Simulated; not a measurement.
# Cu3S2 (P1): convergence with wavefunction cutoff

Aim: find how far wavefunction cutoff must go before the results for Cu3S2 settle, at r2SCAN. This setting moves, with any that are tied to it; all else stays.

All numbers are computed with an electronic-structure code; they aren't measurements. Logs are shortened: lines on timing, memory, paths and dates and some standing lists are left out, and cuts for length are marked.

### 1 The cell of the first run

The typed cell holds 5 atoms: a = 3.473 Å, b = 3.473 Å, c = 5.934 Å, α = 90.00°, β = 90.00°, γ = 90.00°.

The cell comes from a database or a generator and needn't be the stable form of this composition.

The cell isn't the ideal one: atoms moved at random, drawn with an rms of 0.05 Å.

### 2 With wavefunction cutoff 200 eV

input.yaml

```yaml
crystal:
  lattice:
    - [3.4725080643, 0.0, 0.0]
    - [0.0, 3.4725080643, 0.0]
    - [0.0, 0.0, 5.933883]
  atoms:
    - { symbol: Cu, position: [-0.008898, 0.506041, 0.67117] }
    - { symbol: Cu, position: [0.498996, -0.013456, 0.331346] }
    - { symbol: Cu, position: [0.510017, 0.498416, -0.001439] }
    - { symbol: S, position: [0.003511, 0.507002, 0.274508] }
    - { symbol: S, position: [0.489625, -0.000561, 0.725424] }
hamiltonian:
  xc: r2scan
  pseudopotentials: { kind: paw }
kpoints:
  mp_grid: { grid: [6, 6, 4] }
scf:
  occupations: { method: gaussian, width: 0.1 }
output:
  forces: true
  stress: true
  eigenvalues: true
basis:
  ecutwfc: "200 eV"
```

Potentials or basis: built-in PAW.

The run is started by

```bash
$ dft run input.yaml --threads 2 --pin off --max-ram 5632MiB --backend cpu --events-out ev --progress --plain --runs-dir out
```

What it wrote:

```text
Warning: basis.ecutwfc = 200 eV is below the records' recommended 500 eV, and the density's cutoff is lower with it unless basis.ecutrho_ratio is high enough to keep the records' density cutoff: compare with a run at a higher cutoff
Warning: RAYON_NUM_THREADS=2 ignored (pool sized by the plan → 2); use --threads N
Engine: dft, aarch64-unknown-linux-gnu
Pseudopotentials: kind: paw
Pseudopotential: Cu, paw, valence charge 19, recommended cutoff 500 eV (meta_gga), Cu.paw
Pseudopotential: S, paw, valence charge 6, recommended cutoff 500 eV (meta_gga), S.paw
Functional definition: r2SCAN
  parameter k0 = 0.174
  parameter k1 = 0.065
  parameter a1 = 4.9479
  exchange = r2scan_x(k0 = k0, k1 = k1, a1 = a1)
  correlation = r2scan_c
Crystal: 5 atoms, lattice volume = 71.553 Å³
Basis set: ecut = 200 eV, 437 PW (Γ), exchange–correlation on 72×72×120 points (64 copies of the dense FFT grid, shifted against one another)
Bands: 42, of which v1, the nominal top of the filled ones, is band 35 counted from 1 (34 counted from 0)
Symmetry: 1 space group operations
Space group: P1 (ITA 1), of the structure as read, at distance tolerance 4.2e-5 Å
k-points: 76 of 144 (time reversal used)
Non-local potential: Cu, projectors of the file, l = 0: 3, l = 1: 2, l = 2: 3, l = 3: 1
Non-local potential: S, projectors of the file, l = 0: 2, l = 1: 2, l = 2: 2
PAW form: soft (Blöchl's): semilocal exchange-correlation on the pseudo side does not see the compensation charge
PAW frozen core: Cu, regenerated for the run's functional (the file was generated under x = pbe(κ = 0.804, μ = 0.2195149727645171), c = pbe(β = 0.06672455060314922))
PAW frozen core: S, regenerated for the run's functional (the file was generated under x = pbe(κ = 0.804, μ = 0.2195149727645171), c = pbe(β = 0.06672455060314922))
PAW one-centre angular grid: Cu, 590 points (default); XC on 160 Gauss nodes
PAW one-centre angular grid: S, 302 points (default); XC on 160 Gauss nodes
Initial density: superposition of atomic densities (neutral atoms: chi_scale 0, normalization atom), corrected by the library's trained network
Initial wavefunctions: pseudopotential atomic-orbital guess
Functional: x = r2scan, c = r2scan; τ floored in thin density (d = 2e-4 eV/Å³)
SCF iter   1: F=—  HF=-21666.849516 eV  |F-HF|=—  |Δ(HF+E_count)|=         —  Δρ=1.24e-1  dr2=3.93e0  dr2_τ=7.20e-1  ethr=1.77e-3  ⟨swp⟩=5.8  Hψ=11760  notcnv=0  defer=3
preconditioner: auto → LDOS  [metal: Δε(μ)=0.083 eV  Ē_g=9.549 eV  σ=0.100 eV  W_gap=0.39  n_scr=20 (ndim 8)  ℏωp=29.4 eV  f_vac=0.035  D(μ)=2.69/eV (n_scr^D=20)  β→1.0]
SCF iter   2: F=—  HF=-21670.573492 eV  |F-HF|=—  |Δ(HF+E_count)|=    3.72e0  Δρ=2.57e-1  dr2=2.38e1  dr2_τ=6.56e-2  ethr=1.77e-3  ⟨swp⟩=3.0  Hψ=8831  notcnv=0  defer=196
SCF iter   3: F=—  HF=-21660.833014 eV  |F-HF|=—  |Δ(HF+E_count)|=    9.74e0  Δρ=1.81e-2  dr2=2.65e-1  dr2_τ=5.68e-3  ethr=1.77e-3  ⟨swp⟩=3.0  Hψ=7902  notcnv=0  defer=190
SCF iter   4: F=—  HF=-21660.771856 eV  |F-HF|=—  |Δ(HF+E_count)|=   6.12e-2  Δρ=9.03e-3  dr2=6.22e-2  dr2_τ=2.91e-3  ethr=3.84e-4  ⟨swp⟩=2.6  Hψ=6303  notcnv=0  defer=190
SCF iter   5: F=—  HF=-21660.770441 eV  |F-HF|=—  |Δ(HF+E_count)|=   1.41e-3  Δρ=5.94e-3  dr2=2.18e-2  dr2_τ=5.47e-4  ethr=9.01e-5  ⟨swp⟩=2.0  Hψ=5621  notcnv=0  defer=191
SCF iter   6: F=—  HF=-21660.766521 eV  |F-HF|=—  |Δ(HF+E_count)|=   3.92e-3  Δρ=2.04e-3  dr2=3.09e-3  dr2_τ=1.02e-4  ethr=3.17e-5  ⟨swp⟩=2.0  Hψ=4533  notcnv=0  defer=191
SCF iter   7: F=—  HF=-21660.766747 eV  |F-HF|=—  |Δ(HF+E_count)|=   2.26e-4  Δρ=9.41e-4  dr2=6.27e-4  dr2_τ=1.97e-5  ethr=4.49e-6  ⟨swp⟩=2.4  Hψ=4527  notcnv=0  defer=191
SCF iter   8: F=—  HF=-21660.766719 eV  |F-HF|=—  |Δ(HF+E_count)|=   2.83e-5  Δρ=3.65e-4  dr2=1.02e-4  dr2_τ=2.52e-6  ethr=9.09e-7  ⟨swp⟩=2.1  Hψ=4422  notcnv=0  defer=191
SCF iter   9: F=—  HF=-21660.766701 eV  |F-HF|=—  |Δ(HF+E_count)|=   1.78e-5  Δρ=9.77e-5  dr2=5.20e-6  dr2_τ=1.37e-7  ethr=1.48e-7  ⟨swp⟩=2.0  Hψ=4558  notcnv=0  defer=191
SCF iter  10: F=—  HF=-21660.766693 eV  |F-HF|=—  |Δ(HF+E_count)|=   7.91e-6  Δρ=3.42e-5  dr2=5.66e-7  dr2_τ=8.41e-9  ethr=7.54e-9  ⟨swp⟩=2.0  Hψ=4583  notcnv=0  defer=191
SCF iter  11: F=-21660.766693 eV  HF=-21660.766693 eV  |F-HF|=2.39e-9  |Δ(HF+E_count)|=   1.57e-8  Δρ=5.62e-6  dr2=2.32e-8  dr2_τ=9.74e-10  ethr=1.45e-10  ⟨swp⟩=8.9  Hψ=12361  notcnv=0
SCF 1 converged in 11 iterations: F = -21660.766693 eV  dr2 = 2.32e-8
SCF converged after 11 iterations
Free energy (F): -21660.766693 eV
Harris-Foulkes:  -21660.766693 eV  (|F-HF|=2.39e-9)
Internal energy: -21660.747644 eV  (E = F + TS)
E sigma→0 (E₀):  -21660.757168 eV
Entropy (-TS):   -0.019049 eV (-3.810 meV/atom)
Fermi energy:    10.887627 eV
--- Per-component energies (eV) ---
  E_band       = -1469.906768
  E_kinetic    = 1181.229508
  E_local      = -15297.082219  (includes V_loc(G=0)·N_el)
  E_nonlocal   = 1527.400309
  E_hartree    = 6852.376333
  E_xc         = -429.505927
  E_vxc        = -552.295255  (∫ρ·V_xc dr)
  E_paw        = -6533.538050  (= ΣΔE_a)
  E_vpaw       = -2067.089512  (= ΣTr[D̂ρ^β])
  E_aug_tail   = -0.013862  (compensation charges beyond the density's cutoff)
  E_vtau       = 33.197321  (kinetic-family band-sum trace: ∫τ·v_τ [+ j·A + Jᵃ·Aᵃ] dr)
  E_ewald      = -8960.490878
  E_core_change = -1.122857  (= ΣΔE_core)
  E_smearing   = -0.019049  (= −TS)
  E_closure    = 0.000000  (closes the sum)
  Σ components = -21660.766693   (vs F -21660.766693, Δ=0.00e0)
--- Forces (eV/Å), atoms counted from 1 ---
  atom   1  Cu     0.03231269    -0.01696121     0.46184280
  atom   2  Cu     0.03798182     0.12712519    -0.55586565
  atom   3  Cu    -0.10903014    -0.01265585     0.07688143
  atom   4  S     -0.02691146    -0.16232393    -0.73229886
  atom   5  S      0.06566303     0.06478736     0.74871234
  max |Σ_I F_I| component: 7.28e-4 eV/Å
--- Stress (GPa, compression-positive) ---
       -0.573428       0.060789      -0.222335
        0.060789      -0.671603       0.180600
       -0.222335       0.180600       1.551070
  P = ⅓ Tr σ = 0.1020 GPa (1.020 kbar)
--- Band table (eV; the first three rows and the last of 76) ---
  k-point 0: bands = ["-106.9799", "-106.8864", "-106.5374", "-63.0618", "-62.8433", "-62.8386", "-62.7819", "-62.7720", "-62.5968", "-62.5880", "-62.4013", "-62.3988", "-3.5424", "-2.3723", "5.0544", "6.6612", "6.6694", "6.8607", "7.1669", "7.4269", "7.5618", "7.5980", "7.6147", "7.7331", "7.8907", "7.9244", "8.0769", "8.2147", "8.2279", "8.3128", "8.8291", "8.8440", "10.7870", "10.7984", "11.0102", "13.5975", "14.5044", "18.1629", "19.4988", "19.9551", "19.9681", "20.4642"]
  k-point 1: bands = ["-107.1052", "-106.9989", "-106.5931", "-63.1541", "-62.9388", "-62.9351", "-62.8562", "-62.8171", "-62.8026", "-62.5423", "-62.4816", "-62.4710", "-3.4276", "-2.5487", "5.2536", "6.4194", "6.6515", "6.6638", "7.2483", "7.3682", "7.4662", "7.4915", "7.6406", "7.6706", "7.7564", "7.8965", "7.9499", "8.0255", "8.0784", "8.1690", "9.2624", "9.2713", "10.5022", "10.5608", "10.5726", "14.3052", "14.6981", "18.0464", "18.3838", "19.4205", "20.2949", "20.2986"]
  k-point 2: bands = ["-107.1708", "-106.9759", "-106.7705", "-63.2319", "-62.9767", "-62.9598", "-62.9575", "-62.8827", "-62.7639", "-62.7555", "-62.5510", "-62.5494", "-3.2158", "-2.8118", "5.5937", "5.9136", "6.5246", "6.5305", "7.1891", "7.3404", "7.4062", "7.4437", "7.5584", "7.6213", "7.6525", "7.7648", "7.9611", "8.0011", "8.1415", "8.5193", "9.8003", "9.8174", "9.8419", "10.0273", "10.0385", "15.0388", "15.0889", "16.7774", "18.5330", "19.0601", "20.0271", "20.9031"]
  k-point 75: bands = ["-107.2169", "-106.9845", "-106.9794", "-63.1512", "-63.1494", "-63.1126", "-62.9717", "-62.9354", "-62.8407", "-62.7763", "-62.7449", "-62.7417", "-1.8045", "-1.7711", "5.2524", "5.6719", "6.0673", "6.3470", "6.4254", "6.4680", "7.3608", "7.5374", "7.5872", "7.6061", "7.6402", "7.6821", "7.8130", "7.8237", "7.8346", "8.1212", "8.1402", "8.9198", "9.0849", "9.1486", "9.1548", "14.4765", "14.4885", "17.1955", "18.0705", "18.0901", "18.3381", "19.1774"]
```

Run time: 8.4 s. Hardware: 2 threads of Arm Neoverse V2, shared host; peak memory 0.35 GiB.

What came out:

```yaml
Free_energy: -21660.7667 eV
Pressure: 0.1 GPa
Largest_force: 0.754 eV/Å
Band_gap_on_the_k_mesh: none (metal or under the smearing width)
```

### 3 With wavefunction cutoff 250 eV

input.yaml, as its differences from that of step 2:

```diff
@@ -23,2 +23,2 @@
 basis:
-  ecutwfc: "200 eV"
+  ecutwfc: "250 eV"
```

Potentials or basis: built-in PAW.

The run is started by

```bash
$ dft run input.yaml --threads 2 --pin off --max-ram 5632MiB --backend cpu --events-out ev --progress --plain --runs-dir out
```

Run time: 10 s. Hardware: 2 threads of Arm Neoverse V2, shared host; peak memory 0.37 GiB.

Results:

```yaml
Free_energy: -21699.0973 eV
Pressure: 2.0 GPa
Largest_force: 0.532 eV/Å
Band_gap_on_the_k_mesh: none (metal or under the smearing width)
```

### 4 With wavefunction cutoff 300 eV

input.yaml, as its differences from that of step 3:

```diff
@@ -23,2 +23,2 @@
 basis:
-  ecutwfc: "250 eV"
+  ecutwfc: "300 eV"
```

The run is started by

```bash
$ dft run input.yaml --threads 2 --pin off --max-ram 5632MiB --backend cpu --events-out ev --progress --plain --runs-dir out
```

Wall time 10 s (2 threads of Arm Neoverse V2, shared host); peak memory 0.4 GiB.

Results:

- Free energy: -21705.4436 eV
- Pressure: 0.5 GPa
- Largest force: 0.491 eV/Å
- Band gap on the k mesh: none (metal or under the smearing width)

### 5 With wavefunction cutoff 350 eV

input.yaml, as its differences from that of step 4:

```diff
@@ -23,2 +23,2 @@
 basis:
-  ecutwfc: "300 eV"
+  ecutwfc: "350 eV"
```

The run is started by

```bash
$ dft run input.yaml --threads 2 --pin off --max-ram 5632MiB --backend cpu --events-out ev --progress --plain --runs-dir out
```

Run time: 14 s. Hardware: 2 threads of Arm Neoverse V2, shared host; peak memory 0.46 GiB.

Results:

- Free energy: -21706.0911 eV
- Pressure: -0.1 GPa
- Largest force: 0.474 eV/Å
- Band gap on the k mesh: none (metal or under the smearing width)

### 6 With wavefunction cutoff 400 eV

input.yaml, as its differences from that of step 5:

```diff
@@ -23,2 +23,2 @@
 basis:
-  ecutwfc: "350 eV"
+  ecutwfc: "400 eV"
```

Potentials or basis: built-in PAW.

The run is started by

```bash
$ dft run input.yaml --threads 2 --pin off --max-ram 5632MiB --backend cpu --events-out ev --progress --plain --runs-dir out
```

Run time: 16 s. Hardware: 2 threads of Arm Neoverse V2, shared host; peak memory 0.46 GiB.

It converged, with:

```yaml
Free_energy: -21706.1160 eV
Pressure: -0.1 GPa
Largest_force: 0.473 eV/Å
Band_gap_on_the_k_mesh: none (metal or under the smearing width)
```

### 7 With wavefunction cutoff 450 eV

input.yaml, as its differences from that of step 6:

```diff
@@ -23,2 +23,2 @@
 basis:
-  ecutwfc: "400 eV"
+  ecutwfc: "450 eV"
```

The run is started by

```bash
$ dft run input.yaml --threads 2 --pin off --max-ram 5632MiB --backend cpu --events-out ev --progress --plain --runs-dir out
```

Run time: 22 s. Hardware: 2 threads of Arm Neoverse V2, shared host; peak memory 0.5 GiB.

Results (log left out):

```
Free energy            : -21706.1261 eV
Pressure               : -0.1 GPa
Largest force          : 0.473 eV/Å
Band gap on the k mesh : none (metal or under the smearing width)
```

### 8 With wavefunction cutoff 500 eV

input.yaml, as its differences from that of step 7:

```diff
@@ -23,2 +23,2 @@
 basis:
-  ecutwfc: "450 eV"
+  ecutwfc: "500 eV"
```

The run is started by

```bash
$ dft run input.yaml --threads 2 --pin off --max-ram 5632MiB --backend cpu --events-out ev --progress --plain --runs-dir out
```

Wall time 25 s (2 threads of Arm Neoverse V2, shared host); peak memory 0.54 GiB.

Results (log left out):

```yaml
Free_energy: -21706.1345 eV
Pressure: -0.1 GPa
Largest_force: 0.474 eV/Å
Band_gap_on_the_k_mesh: none (metal or under the smearing width)
```

### 9 With wavefunction cutoff 600 eV

input.yaml, as its differences from that of step 8:

```diff
@@ -23,2 +23,2 @@
 basis:
-  ecutwfc: "500 eV"
+  ecutwfc: "600 eV"
```

Potentials or basis: built-in PAW.

The run is started by

```bash
$ dft run input.yaml --threads 2 --pin off --max-ram 5632MiB --backend cpu --events-out ev --progress --plain --runs-dir out
```

Run time: 30 s. Hardware: 2 threads of Arm Neoverse V2, shared host; peak memory 0.62 GiB.

The run converged. Its results:

```yaml
Free_energy: -21706.1386 eV
Pressure: -0.1 GPa
Largest_force: 0.474 eV/Å
Band_gap_on_the_k_mesh: none (metal or under the smearing width)
```

### 10 With wavefunction cutoff 800 eV

input.yaml, as its differences from that of step 9:

```diff
@@ -23,2 +23,2 @@
 basis:
-  ecutwfc: "600 eV"
+  ecutwfc: "800 eV"
```

The run is started by

```bash
$ dft run input.yaml --threads 2 --pin off --max-ram 5632MiB --backend cpu --events-out ev --progress --plain --runs-dir out
```

Run time: 41 s. Hardware: 2 threads of Arm Neoverse V2, shared host; peak memory 0.86 GiB.

The run converged. Its results:

| Property | Result |
| --- | --- |
| Free energy | -21706.1405 eV |
| Pressure | -0.1 GPa |
| Largest force | 0.474 eV/Å |
| Band gap on the k mesh | none (metal or under the smearing width) |

### 11 Summary

```tsv
wavefunction cutoff	energy less the tightest run, at zero smearing (meV/atom)	pressure (GPa)	largest force (eV/Å)	SCF cycles	CPU time (s)	peak memory (GiB)
200 eV	9075.19	0.10	0.754	11	17	0.35
250 eV	1408.80	2.01	0.532	11	20	0.37
300 eV	139.38	0.51	0.491	10	20	0.4
350 eV	9.88	-0.08	0.474	10	28	0.46
400 eV	4.89	-0.11	0.473	10	31	0.46
450 eV	2.87	-0.12	0.473	10	44	0.5
500 eV	1.20	-0.12	0.474	10	50	0.54
600 eV	0.39	-0.12	0.474	10	60	0.62
800 eV	0.00	-0.12	0.474	10	81	0.86
```

Against the tightest run, the energy stays within 1 meV/atom from 600 eV on; the pressure stays within 0.1 GPa from 350 eV on; the largest force stays within 0.005 eV/Å from 350 eV on. The tightest run that finished is the yardstick and may itself not be fully converged.

Caveats: the run has no spin polarisation; the PAW data sets come from PBE, with cores solved anew for the run's functional, which leaves a small shift of forces and pressure.
